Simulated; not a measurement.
# C8H18Cl2Si: one molecule under many settings, part 2 of 2

Gaussian basis; the settings change from run to run. The steps go on from the part before.

**6. B3LYP5/6-31++G****

Set apart from the defaults: multiplicity 3.

Input file in.yaml:

```yaml
crystal:
  periodic: [false, false, false]
  atoms:
    - {symbol: C, position_ang: [-1.706052, 0.370202, 1.511889]}
    - {symbol: C, position_ang: [-0.446494, 1.141024, 1.113749]}
    - {symbol: C, position_ang: [0.685723, 0.818493, 2.090424]}
    - {symbol: C, position_ang: [-0.741571, 2.642287, 1.182838]}
    - {symbol: Si, position_ang: [0.060610, 0.720506, -0.664799]}
    - {symbol: Cl, position_ang: [1.735951, 1.858134, -1.092068]}
    - {symbol: Cl, position_ang: [-1.456145, 1.389460, -1.903942]}
    - {symbol: C, position_ang: [0.448225, -1.060802, -1.188160]}
    - {symbol: C, position_ang: [0.875739, -1.043108, -2.658721]}
    - {symbol: C, position_ang: [-0.789939, -1.948049, -1.048220]}
    - {symbol: C, position_ang: [1.590454, -1.633325, -0.347509]}
    - {symbol: H, position_ang: [-2.525610, 0.530305, 0.807178]}
    - {symbol: H, position_ang: [-1.525799, -0.703840, 1.588102]}
    - {symbol: H, position_ang: [-2.043974, 0.713728, 2.495992]}
    - {symbol: H, position_ang: [1.612656, 1.331586, 1.824790]}
    - {symbol: H, position_ang: [0.893515, -0.251438, 2.147588]}
    - {symbol: H, position_ang: [0.399542, 1.149455, 3.095027]}
    - {symbol: H, position_ang: [-1.023044, 2.902924, 2.209207]}
    - {symbol: H, position_ang: [-1.566333, 2.927063, 0.526851]}
    - {symbol: H, position_ang: [0.130458, 3.241731, 0.913249]}
    - {symbol: H, position_ang: [1.090462, -2.068603, -2.979417]}
    - {symbol: H, position_ang: [0.090418, -0.648127, -3.306563]}
    - {symbol: H, position_ang: [1.777281, -0.447717, -2.814887]}
    - {symbol: H, position_ang: [-1.101141, -2.066823, -0.008878]}
    - {symbol: H, position_ang: [-0.562593, -2.946974, -1.436969]}
    - {symbol: H, position_ang: [-1.638116, -1.557788, -1.615081]}
    - {symbol: H, position_ang: [1.871897, -2.616147, -0.741856]}
    - {symbol: H, position_ang: [1.304437, -1.773155, 0.696766]}
    - {symbol: H, position_ang: [2.479745, -0.999105, -0.376578]}
basis:
  gaussian: {orbitals: "6-31++G**"}
magnetization: {spin_polarized: true, initial_magnetization: 2}
hamiltonian: {xc: {name: B3LYP5}}
output: {forces: true}
```

Command:

```
$ dft run in.yaml --threads 10 --pin off --events-out ev --progress --plain --max-ram 110592MiB --backend cuda --devices 0, --max-vram 75GiB
```

What it wrote:

```text
Functional definition: B3LYP5
  name "B3LYP5"
  cite "Stephens, Devlin, Chabalowski & Frisch, J. Phys. Chem. 98, 11623 (1994) doi:10.1021/j100096a001"
  cite "Becke, Phys. Rev. A 38, 3098 (1988) doi:10.1103/PhysRevA.38.3098"
  cite "Lee, Yang & Parr, Phys. Rev. B 37, 785 (1988) doi:10.1103/PhysRevB.37.785"
  cite "Vosko, Wilk & Nusair, Can. J. Phys. 58, 1200 (1980) doi:10.1139/p80-159"
  parameter a0 = 0.2
  parameter ax = 0.72
  parameter ac = 0.81
  exchange = (1 - a0 - ax)*slater_x + ax*b88_x + a0*exact_x
  correlation = (1 - ac)*vwn5_c + ac*lyp_c
2953 factors; integrals over basis functions are off by at most 1.2e-3 eV
mean field evaluation 1: about -41455.0840 eV, gradient 9.0e1 eV
mean field evaluation 2: about -41141.5403 eV, gradient 2.3e2 eV
mean field evaluation 4: about -41491.6275 eV, gradient 3.5e1 eV
mean field evaluation 8: about -41498.9570 eV, gradient 9.2e-1 eV
mean field evaluation 16: about -41499.3551 eV, gradient 4.5e-2 eV
mean field evaluation 32: about -41499.3554 eV, gradient 4.8e-5 eV
mean field evaluation 64: about -41498.9815 eV, gradient 2.6e0 eV
mean field evaluation 96: about -41499.2972 eV, gradient 4.4e-2 eV
mean field evaluation 128: about -41499.1598 eV, gradient 1.5e-1 eV
mean field -41499.35541608 eV, -1525.0731822674 hartree, gradient 9.3e-6 eV, S^2 2.004310; 10 other end points of the search recorded, 0 dependent functions left out
the calculation of the forces begins
reference -41499.35571416 eV, -1525.0731932219 hartree; 58, 56 occupied and 271, 273 virtual orbitals, 2953 factors
Total energy: -41499.35571416 eV, -1525.0731932219 hartree
Atom 0 at    -1.706052     0.370202     1.511889 Å, force    -0.097540    -0.375258    -0.572382 eV/Å
Atom 1 at    -0.446494     1.141024     1.113749 Å, force    -0.779789    -0.128020     3.195773 eV/Å
Atom 2 at     0.685723     0.818493     2.090424 Å, force     0.494898    -0.256692    -0.431789 eV/Å
Atom 3 at    -0.741571     2.642287     1.182838 Å, force     0.091894     0.721357    -0.969835 eV/Å
Atom 4 at     0.060610     0.720506    -0.664799 Å, force     0.162206     1.848373    -1.704811 eV/Å
Atom 5 at     1.735951     1.858134    -1.092068 Å, force     0.703388     0.189415     0.098042 eV/Å
Atom 6 at    -1.456145     1.389460    -1.903942 Å, force    -0.688339    -0.016480    -0.257637 eV/Å
Atom 7 at     0.448225    -1.060802    -1.188160 Å, force     0.482866    -3.255604    -0.074768 eV/Å
Atom 8 at     0.875739    -1.043108    -2.658721 Å, force     0.060709     1.026185    -0.642425 eV/Å
Atom 9 at    -0.789939    -1.948049    -1.048220 Å, force    -0.477042     0.455707     0.248636 eV/Å
Atom 10 at     1.590454    -1.633325    -0.347509 Å, force     0.111675     0.530727     0.428957 eV/Å
Atom 11 at    -2.525610     0.530305     0.807178 Å, force    -0.212952     0.060951    -0.042221 eV/Å
Atom 12 at    -1.525799    -0.703840     1.588102 Å, force    -0.008637    -0.196504     0.147246 eV/Å
Atom 13 at    -2.043974     0.713728     2.495992 Å, force     0.079407     0.050535     0.044886 eV/Å
Atom 14 at     1.612656     1.331586     1.824790 Å, force     0.164534     0.122317     0.049708 eV/Å
Atom 15 at     0.893515    -0.251438     2.147588 Å, force     0.011435    -0.184691     0.154164 eV/Å
Atom 16 at     0.399542     1.149455     3.095027 Å, force    -0.116773     0.000069     0.001588 eV/Å
Atom 17 at    -1.023044     2.902924     2.209207 Å, force     0.012231    -0.225133     0.148218 eV/Å
Atom 18 at    -1.566333     2.927063     0.526851 Å, force    -0.093856     0.078173     0.002314 eV/Å
Atom 19 at     0.130458     3.241731     0.913249 Å, force     0.049724     0.112427     0.031007 eV/Å
Atom 20 at     1.090462    -2.068603    -2.979417 Å, force    -0.045931    -0.163077     0.210014 eV/Å
Atom 21 at     0.090418    -0.648127    -3.306563 Å, force    -0.041477    -0.017563    -0.118480 eV/Å
Atom 22 at     1.777281    -0.447717    -2.814887 Å, force     0.100221    -0.005232    -0.069710 eV/Å
Atom 23 at    -1.101141    -2.066823    -0.008878 Å, force    -0.042024    -0.165992     0.169277 eV/Å
Atom 24 at    -0.562593    -2.946974    -1.436969 Å, force     0.115567    -0.012551     0.009704 eV/Å
Atom 25 at    -1.638116    -1.557788    -1.615081 Å, force    -0.156107    -0.024542    -0.139948 eV/Å
Atom 26 at     1.871897    -2.616147    -0.741856 Å, force    -0.078111    -0.033333    -0.060711 eV/Å
Atom 27 at     1.304437    -1.773155     0.696766 Å, force    -0.022639    -0.161963     0.183610 eV/Å
Atom 28 at     2.479745    -0.999105    -0.376578 Å, force     0.220462     0.026399    -0.038430 eV/Å
Dipole moment:    -0.014554    -0.166370     0.153483 e Å
```

It took 11 s on 1 × H100 with 10 threads of AMD EPYC 7R13, shared host; peak host memory 1.9 GiB.

Largest force 3.292 eV/Å, dipole 1.09 D, ⟨S²⟩ 2.004.

**7. HF/cc-pVTZ**

Options: the search for lower states set to light.

Edit in.yaml of step 6 so:

```diff
@@ -33,5 +33,5 @@
 basis:
-  gaussian: {orbitals: "6-31++G**"}
-magnetization: {spin_polarized: true, initial_magnetization: 2}
-hamiltonian: {xc: {name: B3LYP5}}
+  gaussian: {orbitals: cc-pVTZ}
+hamiltonian: {xc: {name: HF}}
+scf: {lower_state_search: light}
 output: {forces: true}
```

Same command.

What it wrote:

```text
Functional definition: HF
  name "HF"
  cite "Fock, Z. Phys. 61, 126 (1930) doi:10.1007/BF01340294"
  parent pbe
  exchange = exact_x
  correlation = 0
3913 factors; their error is unknown
mean field evaluation 1: about -41397.0797 eV, gradient 5.2e1 eV
mean field evaluation 2: about -41403.8603 eV, gradient 2.1e1 eV
mean field evaluation 4: about -41405.1120 eV, gradient 1.2e0 eV
mean field evaluation 8: about -41405.9886 eV, gradient 1.6e-1 eV
mean field evaluation 16: about -41397.9693 eV, gradient 5.2e1 eV
mean field -41405.98863760 eV, -1521.6420164448 hartree, gradient 1.8e-5 eV, S^2 0.000000; 0 other end points of the search recorded, 0 dependent functions left out
the calculation of the forces begins
reference -41405.98863760 eV, -1521.6420164448 hartree; 57, 57 occupied and 537, 537 virtual orbitals, 3913 factors
Total energy: -41405.98863760 eV, -1521.6420164448 hartree
Atom 0 at    -1.706052     0.370202     1.511889 Å, force    -0.442282    -0.215190     0.271765 eV/Å
Atom 1 at    -0.446494     1.141024     1.113749 Å, force     0.052767    -0.054747    -0.187162 eV/Å
Atom 2 at     0.685723     0.818493     2.090424 Å, force     0.332106    -0.071293     0.451036 eV/Å
Atom 3 at    -0.741571     2.642287     1.182838 Å, force    -0.135024     0.533118     0.138965 eV/Å
Atom 4 at     0.060610     0.720506    -0.664799 Å, force    -0.001141    -0.012143     0.011179 eV/Å
Atom 5 at     1.735951     1.858134    -1.092068 Å, force     0.219222     0.203223    -0.109936 eV/Å
Atom 6 at    -1.456145     1.389460    -1.903942 Å, force    -0.188800     0.145203    -0.211501 eV/Å
Atom 7 at     0.448225    -1.060802    -1.188160 Å, force    -0.041094     0.186676     0.065592 eV/Å
Atom 8 at     0.875739    -1.043108    -2.658721 Å, force     0.171810    -0.110153    -0.529280 eV/Å
Atom 9 at    -0.789939    -1.948049    -1.048220 Å, force    -0.375152    -0.421867     0.004013 eV/Å
Atom 10 at     1.590454    -1.633325    -0.347509 Å, force     0.394778    -0.327719     0.228958 eV/Å
Atom 11 at    -2.525610     0.530305     0.807178 Å, force     0.230460    -0.067680     0.250462 eV/Å
Atom 12 at    -1.525799    -0.703840     1.588102 Å, force    -0.087663     0.360967     0.008709 eV/Å
Atom 13 at    -2.043974     0.713728     2.495992 Å, force     0.065388    -0.135561    -0.299483 eV/Å
Atom 14 at     1.612656     1.331586     1.824790 Å, force    -0.282462    -0.172163     0.128804 eV/Å
Atom 15 at     0.893515    -0.251438     2.147588 Å, force    -0.058382     0.371365     0.025430 eV/Å
Atom 16 at     0.399542     1.149455     3.095027 Å, force     0.128883    -0.118747    -0.284569 eV/Å
Atom 17 at    -1.023044     2.902924     2.209207 Å, force     0.079870    -0.027187    -0.327650 eV/Å
Atom 18 at    -1.566333     2.927063     0.526851 Å, force     0.264908    -0.053097     0.247488 eV/Å
Atom 19 at     0.130458     3.241731     0.913249 Å, force    -0.305645    -0.155507     0.110635 eV/Å
Atom 20 at     1.090462    -2.068603    -2.979417 Å, force    -0.053372     0.330676     0.047642 eV/Å
Atom 21 at     0.090418    -0.648127    -3.306563 Å, force     0.279054    -0.150355     0.171514 eV/Å
Atom 22 at     1.777281    -0.447717    -2.814887 Å, force    -0.289103    -0.224815     0.009032 eV/Å
Atom 23 at    -1.101141    -2.066823    -0.008878 Å, force     0.090421    -0.002474    -0.365809 eV/Å
Atom 24 at    -0.562593    -2.946974    -1.436969 Å, force    -0.114189     0.285577     0.130808 eV/Å
Atom 25 at    -1.638116    -1.557788    -1.615081 Å, force     0.252826    -0.167605     0.184351 eV/Å
Atom 26 at     1.871897    -2.616147    -0.741856 Å, force    -0.051384     0.293187     0.154028 eV/Å
Atom 27 at     1.304437    -1.773155     0.696766 Å, force     0.119954     0.010338    -0.351402 eV/Å
Atom 28 at     2.479745    -0.999105    -0.376578 Å, force    -0.256753    -0.232028     0.026383 eV/Å
Dipole moment:    -0.033947    -0.386648     0.356658 e Å
```

It took 2.6 s on 1 × H100 with 10 threads of AMD EPYC 7R13, shared host; peak host memory 1.9 GiB.

Largest force 0.567 eV/Å, dipole 2.53 D.

**8. MP2/6-31G***

This run has correlated electrons set to outside_noble_gas, high accuracy.

Edit in.yaml of step 7 so:

```diff
@@ -33,5 +33,5 @@
 basis:
-  gaussian: {orbitals: cc-pVTZ}
+  gaussian: {orbitals: "6-31G*"}
 hamiltonian: {xc: {name: HF}}
-scf: {lower_state_search: light}
-output: {forces: true}
+correlation: {method: mp2, electrons: outside_noble_gas}
+accuracy: high
```

Command:

```
$ dft run in.yaml --threads 10 --pin off --events-out ev --progress --plain --max-ram 110592MiB --backend cpu
```

What it wrote:

```text
Functional definition: HF
  name "HF"
  cite "Fock, Z. Phys. 61, 126 (1930) doi:10.1007/BF01340294"
  parent pbe
  exchange = exact_x
  correlation = 0
5271 factors; integrals over basis functions are off by at most 4.5e-8 eV
mean field evaluation 1: about -41394.4421 eV, gradient 4.2e1 eV
mean field evaluation 2: about -41394.6259 eV, gradient 4.2e1 eV
mean field evaluation 4: about -41400.0011 eV, gradient 4.8e0 eV
mean field evaluation 8: about -41400.0712 eV, gradient 1.8e-1 eV
mean field evaluation 16: about -41400.0713 eV, gradient 3.0e-8 eV
mean field -41400.07134261 eV, -1521.4245598646 hartree, gradient 3.0e-8 eV, S^2 0.000000; 0 other end points of the search recorded, 0 dependent functions left out
23 core orbitals not correlated: weight in the atoms' cores, before any rotation towards them, 1.000 or more for the frozen orbitals, at most 0.000 for the correlated occupied ones
reference -41400.07134261 eV, -1521.4245598646 hartree; 34, 34 occupied and 156, 156 virtual orbitals, 5271 factors
second order -38.42480829 eV of doubles, -0.00000000 eV of singles
Total energy: -41438.49615090 eV, -1522.8366455239 hartree
```

Wall time 7.5 s (10 threads of AMD EPYC 7R13, shared host); peak memory 1.9 GiB.

**9. BHLYP/x2c-TZVPPall**

This run has the search for lower states set to light.

Edit in.yaml of step 8 so:

```diff
@@ -33,5 +33,4 @@
 basis:
-  gaussian: {orbitals: "6-31G*"}
-hamiltonian: {xc: {name: HF}}
-correlation: {method: mp2, electrons: outside_noble_gas}
-accuracy: high
+  gaussian: {orbitals: x2c-TZVPPall}
+hamiltonian: {xc: {name: BHLYP}}
+scf: {lower_state_search: light}
```

Command:

```
$ dft run in.yaml --threads 10 --pin off --events-out ev --progress --plain --max-ram 110592MiB --backend cuda --devices 0, --max-vram 75GiB
```

What it wrote:

```text
Functional definition: BHLYP
  name "BHLYP"
  cite "Becke, J. Chem. Phys. 98, 1372 (1993) doi:10.1063/1.464304"
  cite "Becke, Phys. Rev. A 38, 3098 (1988) doi:10.1103/PhysRevA.38.3098"
  cite "Lee, Yang & Parr, Phys. Rev. B 37, 785 (1988) doi:10.1103/PhysRevB.37.785"
  parameter a = 0.5
  exchange = (1 - a)*b88_x + a*exact_x
  correlation = lyp_c
3815 factors; their error is unknown
mean field evaluation 1: about -41596.2623 eV, gradient 8.3e1 eV
mean field evaluation 2: about -41597.7470 eV, gradient 7.7e1 eV
mean field evaluation 4: about -41612.2086 eV, gradient 4.0e0 eV
mean field evaluation 8: about -41612.2374 eV, gradient 4.9e-2 eV
mean field evaluation 16: about -41612.3973 eV, gradient 7.5e-5 eV
mean field -41612.39733718 eV, -1529.2273962455 hartree, gradient 7.5e-5 eV, S^2 0.000000; 0 other end points of the search recorded, 0 dependent functions left out
reference -41612.39761082 eV, -1529.2274063015 hartree; 57, 57 occupied and 569, 569 virtual orbitals, 3815 factors
Total energy: -41612.39761082 eV, -1529.2274063015 hartree
Relativity: scalar
```

It took 2.8 s on 1 × H100 with 10 threads of AMD EPYC 7R13, shared host; peak host memory 1.9 GiB.

**10. RPBE/def2-SVP**

Set apart from the defaults: atoms shaken by 0.03 Å, a point charge of 1.00 e beside it, D3(BJ) dispersion.

Input file in.yaml:

```yaml
crystal:
  periodic: [false, false, false]
  atoms:
    - {symbol: C, position_ang: [-1.653038, 0.424839, 1.475390]}
    - {symbol: C, position_ang: [-0.401757, 1.132763, 1.098636]}
    - {symbol: C, position_ang: [0.669881, 0.807270, 2.053122]}
    - {symbol: C, position_ang: [-0.769241, 2.604661, 1.158084]}
    - {symbol: Si, position_ang: [0.110433, 0.720865, -0.714653]}
    - {symbol: Cl, position_ang: [1.690942, 1.865490, -1.087158]}
    - {symbol: Cl, position_ang: [-1.491983, 1.381133, -1.915238]}
    - {symbol: C, position_ang: [0.506217, -1.024170, -1.196419]}
    - {symbol: C, position_ang: [0.904441, -1.004838, -2.670031]}
    - {symbol: C, position_ang: [-0.794318, -2.007657, -1.046660]}
    - {symbol: C, position_ang: [1.581602, -1.616399, -0.374155]}
    - {symbol: H, position_ang: [-2.537041, 0.468130, 0.776659]}
    - {symbol: H, position_ang: [-1.532274, -0.708909, 1.578280]}
    - {symbol: H, position_ang: [-2.035427, 0.741565, 2.451529]}
    - {symbol: H, position_ang: [1.639392, 1.361716, 1.831820]}
    - {symbol: H, position_ang: [0.838574, -0.224302, 2.181021]}
    - {symbol: H, position_ang: [0.389535, 1.180728, 3.097556]}
    - {symbol: H, position_ang: [-1.076231, 2.928431, 2.214361]}
    - {symbol: H, position_ang: [-1.547525, 2.936038, 0.501088]}
    - {symbol: H, position_ang: [0.101905, 3.238660, 0.929499]}
    - {symbol: H, position_ang: [1.075942, -2.103597, -3.003286]}
    - {symbol: H, position_ang: [0.042892, -0.661619, -3.330464]}
    - {symbol: H, position_ang: [1.739420, -0.451612, -2.774222]}
    - {symbol: H, position_ang: [-1.159148, -2.058132, -0.011135]}
    - {symbol: H, position_ang: [-0.549165, -2.963407, -1.435391]}
    - {symbol: H, position_ang: [-1.659410, -1.576931, -1.557354]}
    - {symbol: H, position_ang: [1.888972, -2.592449, -0.739904]}
    - {symbol: H, position_ang: [1.230354, -1.737857, 0.747245]}
    - {symbol: H, position_ang: [2.517276, -1.033155, -0.429754]}
basis:
  gaussian: {orbitals: def2-SVP, point_charges: [{charge: 1.00, position_ang: [6.604, 0.319, 0.657]}]}
hamiltonian: {xc: {name: RPBE}, dispersion: d3bj}
```

Command:

```
$ dft run in.yaml --threads 10 --pin off --events-out ev --progress --plain --max-ram 110592MiB --backend cpu
```

What it wrote:

```text
Functional definition: RPBE
  name "RPBE"
  cite "Hammer, Hansen & Nørskov, Phys. Rev. B 59, 7413 (1999) doi:10.1103/PhysRevB.59.7413"
  cite "Perdew, Burke & Ernzerhof, Phys. Rev. Lett. 77, 3865 (1996) doi:10.1103/PhysRevLett.77.3865"
  parameter kappa = 0.804
  parameter beta = 0.06672455060314922
  exchange = rpbe_x(kappa = kappa, mu = beta*pi^2/3)
  correlation = pbe_c(beta = beta)
2894 factors; their error is unknown
mean field evaluation 1: about -41468.9730 eV, gradient 1.0e2 eV
mean field evaluation 2: about -41411.0894 eV, gradient 1.8e2 eV
mean field evaluation 4: about -41495.6247 eV, gradient 1.3e1 eV
mean field evaluation 8: about -41496.0168 eV, gradient 2.7e-1 eV
mean field evaluation 16: about -41495.8696 eV, gradient 2.1e-4 eV
mean field -41495.86957652 eV, -1524.9450800263 hartree, gradient 5.7e-5 eV, S^2 0.000000; 0 other end points of the search recorded, 0 dependent functions left out
reference -41495.86962223 eV, -1524.9450817063 hartree; 57, 57 occupied and 199, 199 virtual orbitals, 2894 factors
Total energy: -41500.32208597 eV, -1525.1087067309 hartree
```

Wall time 1.9 s (10 threads of AMD EPYC 7R13, shared host); peak memory 1.9 GiB.

**11. All runs side by side**

```csv
level,charge,multiplicity,geometry,functions,energy (eV),time
LC-wPBE/STO-3G,0,1,relaxed,85,-41037.192,1.6 s
r2SCAN50/cc-pVTZ,0,1,relaxed,594,-41512.780,3.4 s
B3LYP5/6-31++G**,0,1,relaxed,329,-41505.980,2.3 s
PBE0-DH/6-31G*,0,1,relaxed,213,-41490.789,11 s
B3LYP5/6-31++G**,0,3,relaxed,329,-41499.356,11 s
HF/cc-pVTZ,0,1,relaxed,594,-41405.989,2.6 s
MP2/6-31G*,0,1,relaxed,213,-41438.496,7.5 s
BHLYP/x2c-TZVPPall,0,1,relaxed,626,-41612.398,2.8 s
RPBE/def2-SVP,0,1,"shaken, point charge",256,-41500.322,1.9 s
```

**12. Outcome**

This closing draws on all 2 parts.

```
                                         quantity                  value
                                             runs                      9
                                         quickest  LC-wPBE/STO-3G, 1.6 s
                                          slowest   PBE0-DH/6-31G*, 11 s
spread of total energies, same state and geometry               575.2 eV
                  dipole, same state and geometry         2.47 to 3.78 D
```

**Reading.** Run time spans a factor of 7, from LC-wPBE/STO-3G to PBE0-DH/6-31G*. The jobs differ in tasks and options as well as level. Total energies at one charge and spin differ by 575 eV between levels, so only differences within one level mean anything. Some of these runs are scalar-relativistic and others not, which shifts the totals of all-electron atoms past neon by eV; core potentials, where a basis has them, take the core out of the total altogether. At the PBE0-D4/def2-TZVP geometry and in the same state, runs without warnings or point charges leave forces up to 0.94 eV/Å (LC-wPBE/STO-3G). At that geometry and state the dipole changes by 53 % between the lowest and highest value.
